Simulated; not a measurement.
# CsGeCl3: a relaxation, part 3 of 3

The task: find the equilibrium cell of CsGeCl3.

DFT PBE, scalar-relativistic, plane waves, PAW.

## Step 4: Changed: xc_grid 4, mp_grid.grid [3, 3, 3], scf.algorithm direct_min

Input file input.yaml:

```yaml
crystal:
  lattice:
    - [3.879383804, 2.2397632835, 3.2564591271]
    - [-3.879383804, 2.2397632835, 3.2564591271]
    - [0.0, -4.479526567, 3.2564591271]
  atoms:
    - { symbol: Cs, position: [1.0003116485, 1.0003116485, 1.0003116485] }
    - { symbol: Ge, position: [0.5169089865, 0.5169089865, 0.5169089865] }
    - { symbol: Cl, position: [0.4939457723, 0.4939457723, 0.9508878304] }
    - { symbol: Cl, position: [0.4939457723, 0.9508878304, 0.4939457723] }
    - { symbol: Cl, position: [0.9508878304, 0.4939457723, 0.4939457723] }
basis:
  ecutwfc: 420
  xc_grid: 4
kpoints:
  mp_grid: { grid: [3, 3, 3] }
hamiltonian:
  xc: pbe
scf:
  occupations: { method: gaussian, width: 0.02 }
  algorithm: direct_min
output:
  forces: true
  eigenvalues: true
  stress: true
```

Started as:

```
$ dft run input.yaml --threads 4 --pin off --max-ram 9216MiB --backend cpu --events-out ev --progress --plain --runs-dir out
```

Log:

```text
Warning: RAYON_NUM_THREADS=4 ignored (pool sized by the plan → 4); use --threads N
Engine: dft, aarch64-unknown-linux-gnu
Pseudopotentials: kind: paw
Pseudopotential: Cs, paw, valence charge 9, recommended cutoff 420 eV (normal), Cs.paw
Pseudopotential: Ge, paw, valence charge 14, recommended cutoff 420 eV (normal), Ge.paw
Pseudopotential: Cl, paw, valence charge 7, recommended cutoff 420 eV (normal), Cl.paw
Functional definition: PBE
  parameter kappa = 0.804
  parameter beta = 0.06672455060314922
  exchange = pbe_x(kappa = kappa, mu = beta*pi^2/3)
  correlation = pbe_c(beta = beta)
Crystal: 5 atoms, lattice volume = 169.770 Å³
Basis set: ecut = 420 eV, 3311 PW (Γ), exchange–correlation on 160×160×160 points (64 copies of the dense FFT grid, shifted against one another)
Bands: 27, of which v1, the nominal top of the filled ones, is band 22 counted from 1 (21 counted from 0)
Symmetry: 6 space group operations
Space group: R3m (ITA 160), of the structure as read, at distance tolerance 5.5e-5 Å
k-points: 6 of 27 (time reversal used)
Non-local potential: Cs, projectors of the file, l = 0: 3, l = 1: 2, l = 2: 2, l = 3: 2
Non-local potential: Ge, projectors of the file, l = 0: 2, l = 1: 2, l = 2: 3, l = 3: 1
Non-local potential: Cl, projectors of the file, l = 0: 2, l = 1: 2, l = 2: 2
PAW form: soft (Blöchl's): semilocal exchange-correlation on the pseudo side does not see the compensation charge
PAW one-centre angular grid: Cs, 194 points (default); XC on 64 Gauss nodes
PAW one-centre angular grid: Ge, 590 points (default); XC on 64 Gauss nodes
PAW one-centre angular grid: Cl, 110 points (default); XC on 64 Gauss nodes
Initial density: superposition of atomic densities (neutral atoms: chi_scale 0, normalization atom), corrected by the library's trained network
Initial wavefunctions: pseudopotential atomic-orbital guess
Functional: x = pbe(κ = 0.804, μ = 0.2195149727645171), c = pbe(β = 0.06672455060314922)
SCF iter   1: F=—  HF=-13211.128016 eV  |F-HF|=—  |Δ(HF+E_count)|=         —  Δρ=8.30e-4  dr2=1.45e-3  ethr=1.77e-3  ⟨swp⟩=17.3  Hψ=810  notcnv=1
preconditioner: auto → Resta (q_TF=auto, 2.178 Å⁻¹)  ε∞=3.2  [insulator: Δε(μ)=3.889 eV  Ē_g=10.808 eV  σ=0.020 eV  W_gap=1.00  n_scr=26 (ndim 8)  ℏωp=16.1 eV  f_vac=0.073  D(μ)=0.00/eV (n_scr^D=0)  ε∞_Penn≈3.2]
SCF iter   2: F=—  HF=-13211.130042 eV  |F-HF|=—  |Δ(HF+E_count)|=   2.03e-3  Δρ=6.40e-4  dr2=1.06e-3  ethr=3.29e-6  ⟨swp⟩=5.8  Hψ=615  notcnv=0  defer=12
iter 3 solved again at ethr=1.45e-7 eV; its pass at ethr=2.41e-6 eV (dr2=6.36e-5 eV) is discarded
SCF iter   3: F=—  HF=-13211.129705 eV  |F-HF|=—  |Δ(HF+E_count)|=   3.37e-4  Δρ=1.63e-4  dr2=6.82e-5  ethr=1.45e-7  ⟨swp⟩=3.5  Hψ=738  notcnv=0  defer=2
SCF iter   4: F=—  HF=-13211.129679 eV  |F-HF|=—  |Δ(HF+E_count)|=   2.59e-5  Δρ=2.30e-5  dr2=1.60e-6  ethr=1.45e-7  ⟨swp⟩=2.3  Hψ=299  notcnv=0  defer=2
SCF iter   5: F=-13211.129679 eV  HF=-13211.129679 eV  |F-HF|=1.02e-8  |Δ(HF+E_count)|=   5.23e-7  Δρ=2.07e-6  dr2=1.17e-8  ethr=3.63e-9  ⟨swp⟩=3.5  Hψ=365  notcnv=0  defer=2
SCF 1 converged in 5 iterations: F = -13211.129679 eV  dr2 = 1.17e-8
  Residual-converged pass: ⟨swp⟩=4.0  Hψ=499  notcnv=0  max |occ|·‖R‖ = 5.5e-6 eV (tolerance 6.7e-6 eV)  dr2=1.38e-8  dr2_onsite=5.88e-9  max |Δocc| = 0.0e0
SCF converged after 5 iterations
Stability not checked: this state was not tested for a lower state beside it, because a direct minimisation reached the state, and no test of it is asked (direct_minimisation; see scf.lower_state_search)
Free energy (F): -13211.129679 eV
Harris-Foulkes:  -13211.129679 eV  (|F-HF|=1.02e-8)
Internal energy: -13211.129679 eV  (E = F + TS)
E sigma→0 (E₀):  -13211.129679 eV
Fermi energy:    4.310298 eV
--- Per-component energies (eV) ---
  E_band       = -347.259572
  E_kinetic    = 732.691093
  E_local      = -4246.125319  (includes V_loc(G=0)·N_el)
  E_nonlocal   = 528.719859
  E_hartree    = 1752.892328
  E_xc         = -570.610914
  E_vxc        = -555.760421  (∫ρ·V_xc dr)
  E_paw        = -9058.033342  (= ΣΔE_a)
  E_vpaw       = -312.568072  (= ΣTr[D̂ρ^β])
  E_aug_tail   = 0.000588  (compensation charges beyond the density's cutoff)
  E_ewald      = -2350.663972
  E_smearing   = -0.000000  (= −TS)
  E_closure    = 0.000000  (closes the sum)
  Σ components = -13211.129679   (vs F -13211.129679, Δ=0.00e0)
--- Forces (eV/Å), atoms counted from 1 ---
  atom   1  Cs     0.00000000     0.00000000     0.00200685
  atom   2  Ge    -0.00000000    -0.00000000    -0.07655730
  atom   3  Cl     0.00000000    -0.04746368     0.02483177
  atom   4  Cl    -0.04110475     0.02373184     0.02483177
  atom   5  Cl     0.04110475     0.02373184     0.02483177
  max |Σ_I F_I| component: 5.51e-5 eV/Å
--- Stress (GPa, compression-positive) ---
       -0.154350      -0.000000       0.000000
       -0.000000      -0.154350       0.000000
        0.000000       0.000000      -0.191080
  P = ⅓ Tr σ = -0.1666 GPa (-1.666 kbar)
--- Band table (eV; the first three rows and the last of 6) ---
  k-point 0: bands = ["-21.2698", "-21.2698", "-21.2382", "-21.2382", "-21.2199", "-17.8252", "-12.0247", "-11.3068", "-11.3068", "-4.6367", "-4.6363", "-4.6363", "-3.7195", "-1.3746", "-1.3746", "-0.5635", "0.6545", "0.6545", "0.8375", "0.9121", "0.9121", "1.0516", "6.9541", "7.8120", "7.8120", "8.2489", "8.5311"]
  k-point 1: bands = ["-21.2698", "-21.2693", "-21.2382", "-21.2380", "-21.2199", "-17.8231", "-11.9476", "-11.3967", "-11.3048", "-4.6294", "-4.6191", "-4.6131", "-4.1240", "-1.3297", "-1.2055", "-0.0647", "0.4868", "0.6270", "0.7046", "0.8063", "0.8471", "1.4612", "6.8398", "7.8534", "8.3610", "8.4081", "8.5770"]
  k-point 2: bands = ["-21.2696", "-21.2691", "-21.2381", "-21.2379", "-21.2199", "-17.8214", "-11.8725", "-11.4140", "-11.3614", "-4.6604", "-4.6499", "-4.6023", "-4.4959", "-1.2494", "-0.5209", "-0.1931", "0.3485", "0.4613", "0.7195", "0.8162", "1.0786", "1.9272", "6.5676", "6.6003", "8.2409", "8.4944", "8.8989"]
  k-point 5: bands = ["-21.2691", "-21.2691", "-21.2379", "-21.2379", "-21.2199", "-17.8198", "-11.8014", "-11.4233", "-11.4101", "-4.9064", "-4.6693", "-4.6675", "-4.6312", "-0.6259", "-0.4647", "0.0256", "0.1811", "0.2217", "0.9248", "1.0320", "1.0937", "2.3667", "6.2582", "6.2805", "6.4638", "8.6749", "9.1298"]
```

It took 3.1 s on 4 threads of Arm Neoverse V1, shared host; peak memory 0.57 GiB.

```
    run     ending   energy change  pressure (GPa)  gap (eV)  force (eV/Å)  cycles   time
 step 3  converged               0             0.0      2.14          0.00       -   36 s
variant  converged  -10.1 meV/atom            -0.2      3.89          0.08       5  3.1 s
```

Changing the numerical grids, k-point mesh and solver moves the energy by -10.1 meV/atom, and the gap on the mesh goes from 2.14 to 3.89 eV and the largest force goes from 0.00 to 0.08 eV/Å. Of the settings changed, the mesh is the one that moves energies this far. A gap read on a mesh depends on which points the mesh holds, and a coarse mesh shifts the density too. These settings are too coarse to quote as the system's properties.

## Step 5: Second relaxation

Input file input.yaml:

```yaml
crystal:
  lattice:
    - [3.879383804, 2.2397632835, 3.2564591271]
    - [-3.879383804, 2.2397632835, 3.2564591271]
    - [0.0, -4.479526567, 3.2564591271]
  atoms:
    - { symbol: Cs, position: [1.0003116485, 1.0003116485, 1.0003116485] }
    - { symbol: Ge, position: [0.5169089865, 0.5169089865, 0.5169089865] }
    - { symbol: Cl, position: [0.4939457723, 0.4939457723, 0.9508878304] }
    - { symbol: Cl, position: [0.4939457723, 0.9508878304, 0.4939457723] }
    - { symbol: Cl, position: [0.9508878304, 0.4939457723, 0.4939457723] }
basis:
  ecutwfc: 420
kpoints:
  mp_grid: { grid: [6, 6, 6] }
hamiltonian:
  xc: pbe
scf:
  occupations: { method: gaussian, width: 0.02 }
output:
  forces: true
  stress: true
  eigenvalues: true
relax:
  adjacent_minimum: "off"
  f_tol: 0.005
  max_steps: 80
  cell: { stress_tol: 0.05 }
```

Started as:

```
$ dft run input.yaml --threads 4 --pin off --max-ram 9216MiB --backend cpu --events-out ev --progress --plain --runs-dir out
```

Log, cut to the lines that bear on the results:

```text
Warning: RAYON_NUM_THREADS=4 ignored (pool sized by the plan → 4); use --threads N
[...]
[... 5 set-up lines as earlier in the session ...]
[...]
Crystal: 5 atoms, lattice volume = 169.770 Å³
[...]
    - [-3.8793838039746475, 2.239763283514637, 3.2564591271]
    - [0.0, -4.479526567029274, 3.2564591271]
  atoms:
    - { symbol: Cs, position: [1.0003116485, 1.0003116485, 1.0003116485] }
    - { symbol: Ge, position: [0.5169089865, 0.5169089865, 0.5169089865] }
    - { symbol: Cl, position: [0.49394577230000014, 0.49394577230000014, 0.9508878304000001] }
    - { symbol: Cl, position: [0.49394577230000014, 0.9508878304000001, 0.49394577230000014] }
    - { symbol: Cl, position: [0.9508878304000001, 0.49394577230000014, 0.49394577230000014] }
```

Run time: 8.8 s. Hardware: 4 threads of Arm Neoverse V1, shared host; peak memory 0.52 GiB.

Step by step:

```
step  energy from step 1 (eV/cell)  largest force component (eV/Å)  pressure (GPa)  volume (Å³)
   1                        0.0000                          0.0020            0.00       169.77
   2                        0.0000                          0.0020            0.00       169.77
```

Step 1 is the start. Step 2 repeats the geometry before it on a plane-wave basis chosen anew for that cell, so its energy need not be comparable with the rows above.

Lengths and angles in the start's conventional setting:

|  | before | after | change |
| --- | --- | --- | --- |
| a (Å) | 7.759 | 7.759 | 0.0 % |
| b (Å) | 7.759 | 7.759 | 0.0 % |
| c (Å) | 9.769 | 9.769 | 0.0 % |
| volume (Å³/atom) | 33.95 | 33.95 | 0.0 % |
| shortest distance (Å) | 2.406 | 2.406 | 0.0 % |
| space group (0.01 Å) | R3m | R3m | same |

The run keeps the 6 symmetry operations of the start, so it could not have lowered the symmetry.

## Step 6: Changing settings: occupations.width 0.05, scf.algorithm direct_min

Edit input.yaml of step 5 so:

```diff
@@ -18,11 +18,7 @@
 scf:
-  occupations: { method: gaussian, width: 0.02 }
+  occupations: { method: gaussian, width: 0.05 }
+  algorithm: direct_min
 output:
   forces: true
+  eigenvalues: true
   stress: true
-  eigenvalues: true
-relax:
-  adjacent_minimum: "off"
-  f_tol: 0.005
-  max_steps: 80
-  cell: { stress_tol: 0.05 }
```

Started as:

```
$ dft run input.yaml --threads 4 --pin off --max-ram 9216MiB --backend cpu --events-out ev --progress --plain --runs-dir out
```

Log, cut to the lines that bear on the results:

```text
Warning: RAYON_NUM_THREADS=4 ignored (pool sized by the plan → 4); use --threads N
[...]
[... 5 set-up lines as earlier in the session ...]
[...]
Crystal: 5 atoms, lattice volume = 169.770 Å³
[...]
  atom   2  Ge    -0.00000000    -0.00000000    -0.00198842
  atom   3  Cl     0.00000000    -0.00046086     0.00047099
  atom   4  Cl    -0.00039912     0.00023043     0.00047099
  atom   5  Cl     0.00039912     0.00023043     0.00047099
[...]
--- Stress (GPa, compression-positive) ---
       -0.002382      -0.000000       0.000000
       -0.000000      -0.002382       0.000000
        0.000000      -0.000000       0.000056
  P = ⅓ Tr σ = -0.0016 GPa (-0.016 kbar)
--- Band table (eV; the first three rows and the last of 32) ---
[... band rows left out ...]
[...]
```

Run time: 9.2 s. Hardware: 4 threads of Arm Neoverse V1, shared host; peak memory 0.6 GiB.

```
    run     ending       energy change  pressure (GPa)  gap (eV)  force (eV/Å)  cycles   time
 step 5  converged                   0             0.0      2.14          0.00       -  8.8 s
variant  converged  0.0 meV/atom (σ→0)             0.0      2.14          0.00       5  9.2 s
```

The changed input (smearing and solver) leaves the energy the same to the digits printed.

## Step 7: Results

This closing draws on all 3 parts. Changes of volume or cell count from the first structure of part 1.

```
                                                                                     quantity                                                                                                         value
                                                                  relaxed cell (conventional)                                    a = 7.759 Å, b = 7.759 Å, c = 9.769 Å, α = 90.00°, β = 90.00°, γ = 120.00°
                                                                         space group (0.01 Å)                                                                                                 R3m (No. 160)
                                                                                       volume                                                                                                 33.95 Å³/atom
                      formation energy (elements from runs with the same settings, not shown)                                                                                                 -1.40 eV/atom
                                                                              gap on the mesh                                                                                                       2.14 eV
step 4, run with xc_grid 4, mp_grid.grid [3, 3, 3], scf.algorithm direct_min (against step 3)  -10.1 meV/atom; the gap on the mesh goes from 2.14 to 3.89 eV; the largest force goes from 0.00 to 0.08 eV/Å
           step 6, run with occupations.width 0.05, scf.algorithm direct_min (against step 5)                                                                                                  0.0 meV/atom
```

**Reading.** Relaxation raised the volume by 4.2 %.

The gaps are Kohn-Sham values of a semilocal functional, not quasiparticle or optical gaps. Such gaps usually fall short of the measured ones.
